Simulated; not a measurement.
**TiHC: one candidate of a structure search**

Where does this trial cell of TiHC go when cell and atoms are let free?

Program: an electronic-structure code. Level of theory: DFT PBE, scalar-relativistic, plane waves, PAW. These are calculated values, not measurements.

2 further runs of the same task are left out: 1 that didn't finish, 1 set aside as unsound or not needed.

## (1) The structure to begin with

It takes space group P3m1 (No. 156, trigonal). The conventional cell has a = 2.852 Å, b = 2.852 Å, c = 17.000 Å, α = 90.00°, β = 90.00°, γ = 120.00°. Around Ti (site symmetry 3m) lie 3 H at 1.90 Å and 3 C at 2.21 Å. Around H (site symmetry 3m) lie 3 Ti at 1.90 Å. C (site symmetry 3m) is surrounded by 3 Ti at 2.21 Å.

Coordinates:

```cif
data_structure
_symmetry_space_group_name_H-M 'P3m1'
_symmetry_Int_Tables_number 156
_cell_length_a 2.8523
_cell_length_b 2.8523
_cell_length_c 17.0000
_cell_angle_alpha 90.000
_cell_angle_beta 90.000
_cell_angle_gamma 120.000
_cell_volume 119.78
loop_
_atom_site_label
_atom_site_type_symbol
_atom_site_symmetry_multiplicity
_atom_site_Wyckoff_symbol
_atom_site_fract_x
_atom_site_fract_y
_atom_site_fract_z
_atom_site_occupancy
Ti1 Ti 1 a 0.00000 0.00000 0.48412 1
H1 H 1 c 0.66667 0.33333 0.42890 1
C1 C 1 b 0.33333 0.66667 0.57110 1
```

The cell is invented: The dimensions are guesses.

Only a and b are periodic; c spans vacuum, so the box's volume, pressure and space group aren't properties of the sheet.

## (2) A first look at the guess

Input file input.yaml:

```yaml
crystal:
  lattice:
    - [2.85232124, 0.0, 0.0]
    - [-1.42616062, 2.47018254, 0.0]
    - [0.0, 0.0, 17.0]
  atoms:
    - { symbol: Ti, position: [0.0, 0.0, 0.48411765] }
    - { symbol: H, position: [0.66666667, 0.33333333, 0.42890412] }
    - { symbol: C, position: [0.33333333, 0.66666667, 0.57109588] }
  periodic: [true, true, false]
basis:
  ecutwfc: 420
kpoints:
  mp_grid: { grid: [6, 6, 1] }
hamiltonian:
  xc: pbe
scf:
  occupations: { method: gaussian, width: 0.1 }
  lower_state_search: "off"
output:
  forces: true
  stress: true
  eigenvalues: true
```

Started as:

```sh
$ dft run input.yaml --threads 1 --pin off --max-ram 2048MiB --backend cpu --events-out ev --progress --plain --runs-dir out
```

The log of the run, cut to the lines that bear on the results:

```text
Warning: crystal.periodic: the lattice vector that does not repeat stood 0.000° off the slab's normal, 17.000 Å along it as the deck builds it. The run solves the slab on a vector along the normal, 28.635 Å long, with every atom where it was (on the deck's vector they left 14.58 Å outside [...]
Warning: the atoms were moved onto the symmetric positions of the space group found under crystal.symmetry.tolerance 1.0e-5 (fractional; no operation is sought that the atoms, as they stand in a round, miss by more than twice it, and no atom is moved by as much as it), and the run uses [...]
Warning: RAYON_NUM_THREADS=1 ignored (pool sized by the plan → 1); use --threads N
[...]
Pseudopotentials: kind: paw
Pseudopotential: Ti, paw, valence charge 12, recommended cutoff 420 eV (normal), Ti.paw
Pseudopotential: H, paw, valence charge 1, recommended cutoff 420 eV (normal), H.paw
Pseudopotential: C, paw, valence charge 4, recommended cutoff 420 eV (normal), C.paw
Functional definition: PBE
[...]
k-points: 7 of 36 (time reversal used)
[...]
SCF iter   1: F=—  HF=-2763.281593 eV  |F-HF|=—  |Δ(HF+E_count)|=         —  Δρ=1.01e-2  dr2=1.05e0  ethr=1.77e-3  ⟨swp⟩=9.4  Hψ=751  notcnv=0
[...]
SCF iter   8: F=-2763.234872 eV  HF=-2763.234872 eV  |F-HF|=3.27e-8  |Δ(HF+E_count)|=   4.38e-7  Δρ=7.21e-6  dr2=9.49e-8  ethr=5.88e-10  ⟨swp⟩=12.0  Hψ=598  notcnv=0
[...]
SCF converged after 8 iterations
Free energy (F): -2763.234872 eV
[...]
E sigma→0 (E₀):  -2763.229650 eV
Entropy (-TS):   -0.010444 eV (-3.481 meV/atom)
Fermi energy:    -5.267850 eV
[...]
--- Forces (eV/Å), atoms counted from 1 ---
  atom   1  Ti     0.00000000    -0.00000000     3.65271670
  atom   2  H     -0.00000000     0.00000000    -0.55593429
  atom   3  C     -0.00000000    -0.00000000    -3.09678083
[...]
--- 2D stress c σ (N/m, compression-positive) ---
        2.303012      -0.000000       0.000000
        0.000000       2.303012       0.000000
        0.000000       0.000000       0.000000
  P = ½ c Tr σ = 2.3030 N/m
--- Band table (eV; the first three rows and the last of 7) ---
  k-point 0: bands = ["-62.1414", "-38.5267", "-38.0238", "-38.0238", "-16.0778", "-11.6394", "-7.2408", "-5.3118", "-5.3118", "-4.4319", "-3.2759", "-3.2759", "-1.5120"]
[...]
```

It took 2.6 s on 1 thread of Arm Neoverse V1, shared host; peak memory 0.34 GiB.

From the probe: largest force 3.65 eV/Å, gap on this mesh none (metal). A guess like this is first relaxed loosely on the coarse mesh.

[end of part 1 of 3]
